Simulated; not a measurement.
# Y: stress in a strained cell

Aim: deform Y (equal xx and yy strain of +1 %) and compute stress, forces and field gradients with LAPW, PAW and all-electron datasets made for the crystal.

Method: DFT LDA, scalar-relativistic.

**1. The system as given**

Symmetry: P6_3/mmc, No. 194, hexagonal system. The conventional cell has a = 3.651 Å, b = 3.651 Å, c = 5.747 Å, α = 90.00°, β = 90.00°, γ = 120.00°. Y (site symmetry -6m2) has 12 Y at 3.56 to 3.65 Å as nearest neighbours.

As a file:

```
Y
1.0
     3.65150    0.00000    0.00000
    -1.82575    3.16229    0.00000
     0.00000    0.00000    5.74740
Y
2
Direct
  0.33333 0.66667 0.25000
  0.66667 0.33333 0.75000
```

Atoms are numbered in the order of the input: Y1, Y2.

**2. The deformed structure**

Space group P6_3/mmc before, P6_3/mmc after.

**3. All-electron LAPW**

Contents of input.yaml:

```yaml
crystal:
  lattice:
    - [3.6880142295, 0.0, 0.0]
    - [-1.8440071147, 3.1939140122, 0.0]
    - [0.0, 0.0, 5.7474]
  atoms:
    - { symbol: "Y", position: [0.3333333333, 0.6666666667, 0.25] }
    - { symbol: "Y", position: [0.6666666667, 0.3333333333, 0.75] }
kpoints:
  mp_grid: { grid: [12, 12, 7] }
  band_path:
    path:
      - [0.0, 0.0, 0.0]
      - [0.5, 0.0, 0.0]
      - [0.3333333333, 0.3333333333, 0.0]
      - [0.0, 0.0, 0.0]
      - [0.0, 0.0, 0.5]
      - [0.5, 0.0, 0.5]
      - [0.3333333333, 0.3333333333, 0.5]
      - [0.0, 0.0, 0.5]
      - [0.5, 0.0, 0.5]
    npoints: 5
scf:
  occupations: { method: fermi_dirac, width: 0.08 }
hamiltonian:
  xc: lda
  pseudopotentials: { kind: all_electron, lapw: { basis_error: 0.00025 } }
output:
  forces: true
  stress: true
  eigenvalues: true
```

Started as:

```bash
> dft run input.yaml --threads 1 --pin off --max-ram 3072MiB --backend cpu --events-out ev --progress --plain --runs-dir out
```

Standard output, shortened:

```text
LAPW: plane waves up to 6.327 Å⁻¹, error target 2.5e-4 eV per atom; small_component_spin mean_spin; Y in spheres of 1.788 Å, 21 of its electrons in bands, Dirac shells []
[...]
Pseudopotentials: kind: all_electron
Pseudopotential: Y, LAPW, valence charge 21, Koelling and Harmon's equation, gaussian nucleus
Functional definition: SPW92
[...]
Crystal: 2 atoms, lattice volume = 67.700 Å³
Basis set: ecut = 152.50610848977823 eV, 299 PW (Γ), exchange–correlation at level 2
Bands: 26, of which v1, the nominal top of the filled ones, is band 21 counted from 1 (20 counted from 0)
Symmetry: 24 space group operations
Space group: P63/mmc (ITA 194), of the structure as read, at distance tolerance 4.1e-5 Å
k-points: 76 of 1008
[...]
SCF iter   1: F=—  HF=-184032.635913 eV  |F-HF|=—  |Δ(HF+E_count)|=         —  Δρ=8.79e-3  dr2=5.97e-2  ethr=1.41e-4  ⟨swp⟩=3.1  Hψ=12632  notcnv=0
[...]
SCF iter   8: F=-184032.585571 eV  HF=-184032.585571 eV  |F-HF|=3.26e-9  |Δ(HF+E_count)|=   1.40e-8  Δρ=4.98e-6  dr2=2.27e-8  ethr=5.03e-10  ⟨swp⟩=3.0  Hψ=6375  notcnv=0
[...]
NSCF: frozen V_eff on 41 k-points
SCF converged after 8 iterations
Free energy (F): -184032.585571 eV
[...]
E sigma→0 (E₀):  -184032.543622 eV
Entropy (-TS):   -0.083898 eV (-41.949 meV/atom)
Fermi energy:    10.168695 eV
[...]
--- Forces (eV/Å), atoms counted from 1 ---
  atom   1  Y      0.00000000     0.00000000     0.00000000
  atom   2  Y     -0.00000000    -0.00000000    -0.00000000
[...]
--- Stress (GPa, compression-positive) ---
       -4.495688      -0.000000      -0.000000
        0.000000      -4.495688       0.000000
       -0.000000       0.000000      -4.609280
  P = ⅓ Tr σ = -4.5336 GPa (-45.336 kbar)
--- Band table (eV; the first three rows and the last of 76) ---
[...]
```

It took 9.4 s on 1 thread of Intel Xeon 6975P-C (Granite Rapids), shared host; peak memory 0.39 GiB.

Read from it: pressure -4.53 GPa; no gap.

**4. PAW with frozen cores**

Contents of input.yaml:

```yaml
crystal:
  lattice:
    - [3.6880142295, 0.0, 0.0]
    - [-1.8440071147, 3.1939140122, 0.0]
    - [0.0, 0.0, 5.7474]
  atoms:
    - { symbol: "Y", position: [0.3333333333, 0.6666666667, 0.25] }
    - { symbol: "Y", position: [0.6666666667, 0.3333333333, 0.75] }
kpoints:
  mp_grid: { grid: [12, 12, 7] }
scf:
  occupations: { method: fermi_dirac, width: 0.08 }
hamiltonian:
  xc: lda
  pseudopotentials: { kind: paw }
output:
  forces: true
  stress: true
  eigenvalues: true
  efg: { contact_densities: true }
```

Started as:

```bash
> dft run input.yaml --threads 1 --pin off --max-ram 3072MiB --backend cpu --events-out ev --progress --plain --runs-dir out
```

Standard output, shortened:

```text
Y: output.efg is read without spin–orbit coupling, which moves field gradients at and beside such atoms by some per cent and up to a factor of two; PAW files take it under magnetization.noncollinear and magnetization.spin_orbit
[...]
Pseudopotentials: kind: paw
Pseudopotential: Y, paw, valence charge 11, recommended cutoff 420 eV (normal)
Functional definition: SPW92
[...]
Crystal: 2 atoms, lattice volume = 67.700 Å³
Basis set: ecut = 420 eV, 1339 PW (Γ)
Bands: 15, of which v1, the nominal top of the filled ones, is band 11 counted from 1 (10 counted from 0)
Symmetry: 24 space group operations
Space group: P63/mmc (ITA 194), of the structure as read, at distance tolerance 4.1e-5 Å
k-points: 76 of 1008
[...]
SCF iter   1: F=—  HF=-7491.032700 eV  |F-HF|=—  |Δ(HF+E_count)|=         —  Δρ=4.62e-3  dr2=3.94e-3  ethr=1.77e-3  ⟨swp⟩=4.3  Hψ=4991  notcnv=0
[...]
--- Forces (eV/Å), atoms counted from 1 ---
  atom   1  Y      0.00000000     0.00000000     0.00000000
  atom   2  Y     -0.00000000    -0.00000000    -0.00000000
[...]
--- Stress (GPa, compression-positive) ---
       -4.496319       0.000000       0.000000
        0.000000      -4.496319       0.000000
        0.000000       0.000000      -4.610065
  P = ⅓ Tr σ = -4.5342 GPa (-45.342 kbar)
--- PAW observables at the nuclei: V_zz in 10²¹ V/m², potentials from the cell's mean, atoms counted from 1 ---
  atom   1  Y  V_zz =    +2.779186   η = 0.0000   by run symmetry: allowed
            electrostatic potential = -5714.207534 V   contact ρ = 441945.663955 e/Å³
  atom   2  Y  V_zz =    +2.779186   η = 0.0000   by run symmetry: allowed
            electrostatic potential = -5714.207534 V   contact ρ = 441945.663955 e/Å³
--- Band table (eV; the first three rows and the last of 76) ---
  k-point 0: bands = ["-33.8714", "-33.8039", "-14.1715", "-13.7350", "-13.7350", "-13.6490", "-13.6490", "-13.6141", "4.1451", "6.9352", "9.6579", "10.4098", "10.4098", "10.7507", "10.9961"]
[...]
```

Run time: 2.1 s. Hardware: 1 thread of Intel Xeon 6975P-C (Granite Rapids), shared host; peak memory 0.41 GiB.

In short: pressure -4.53 GPa; no gap; Vzz Y1 2.78 (η = 0.00) (10²¹ V/m²).

**5. All-electron PAW on datasets made for the crystal**

Edit input.yaml of step 4 so:

```diff
@@ -14,3 +14,3 @@
   xc: lda
-  pseudopotentials: { kind: paw }
+  pseudopotentials: { kind: all_electron, datasets: crystal }
 output:
```

Started as:

```bash
> dft run input.yaml --threads 1 --pin off --max-ram 3072MiB --backend cpu --events-out ev --progress --plain --runs-dir out
```

Standard output, shortened:

```text
[...]
band count auto-derived: 21 (N_el = 22.0; filled up to band 11; 15 by the electrons, moments and atoms)
Y: output.efg is read without spin–orbit coupling, which moves field gradients at and beside such atoms by some per cent and up to a factor of two; PAW files take it under magnetization.noncollinear and magnetization.spin_orbit
[...]
Pseudopotentials: kind: all_electron
Pseudopotential: Y, paw, valence charge 11, recommended cutoff 200 eV (normal), Koelling and Harmon's equation, gaussian nucleus
Functional definition: SPW92
[...]
Crystal: 2 atoms, lattice volume = 67.700 Å³
Basis set: ecut = 200 eV, 439 PW (Γ)
Bands: 21, of which v1, the nominal top of the filled ones, is band 11 counted from 1 (10 counted from 0)
Symmetry: 24 space group operations
Space group: P63/mmc (ITA 194), of the structure as read, at distance tolerance 4.1e-5 Å
k-points: 76 of 1008
[...]
  atom   1  Y      0.00000000     0.00000000     0.00000000
  atom   2  Y     -0.00000000     0.00000000    -0.00000000
[...]
--- Stress (GPa, compression-positive) ---
       -4.495737       0.000000       0.000000
        0.000000      -4.495737      -0.000000
        0.000000      -0.000000      -4.609714
  P = ⅓ Tr σ = -4.5337 GPa (-45.337 kbar)
--- PAW observables at the nuclei: V_zz in 10²¹ V/m², potentials from the cell's mean, atoms counted from 1 ---
  atom   1  Y  V_zz =    +2.747882   η = 0.0000   by run symmetry: allowed
            electrostatic potential = -5710.079081 V   contact ρ = 442005.889940 e/Å³
  atom   2  Y  V_zz =    +2.747882   η = 0.0000   by run symmetry: allowed
            electrostatic potential = -5710.079081 V   contact ρ = 442005.889940 e/Å³
--- Band table (eV; the first three rows and the last of 76) ---
  k-point 0: bands = ["-32.4511", "-32.3835", "-12.7490", "-12.3123", "-12.3123", "-12.2262", "-12.2262", "-12.1911", "5.5644", "8.3543", "11.0790", "11.8294", "11.8294", "12.1704", "12.4158", "12.4158", "12.7902", "12.7902", "14.6806"]
[...]
```

Wall time 4.9 s (1 thread of Intel Xeon 6975P-C (Granite Rapids), shared host); peak memory 0.43 GiB.

This run gives: pressure -4.53 GPa; no gap; Vzz Y1 2.75 (η = 0.00) (10²¹ V/m²).

**6. Stress and forces compared**

Stress (GPa, compression positive):

```tsv
method	xx	yy	zz	yz	xz	xy
LAPW	-4.50	-4.50	-4.61	0.00	0.00	0.00
PAW	-4.50	-4.50	-4.61	0.00	0.00	0.00
crystal datasets	-4.50	-4.50	-4.61	0.00	0.00	0.00
```

```
          method  pressure (GPa)  Vzz Y1 (10²¹ V/m²)  SCF cycles, all passes
            LAPW           -4.53                   –                       8
             PAW           -4.53                2.78                       6
crystal datasets           -4.53                2.75                       7
```

**7. Summary of results**

```
                                 quantity                                              value
                                 pressure  LAPW -4.53, PAW -4.53, crystal datasets -4.53 GPa
largest shear or deviatoric stress (LAPW)                                           0.08 GPa
```

**Reading.** The largest part of the stress beyond the pressure is 0.08 GPa in size, in the zz component; the atoms are carried along and not relaxed. No run of the undeformed cell stands beside it, so the pressure holds what the given cell had before the change. PAW: stress within 0.01 GPa of LAPW. Crystal datasets: stress within 0.01 GPa of LAPW.
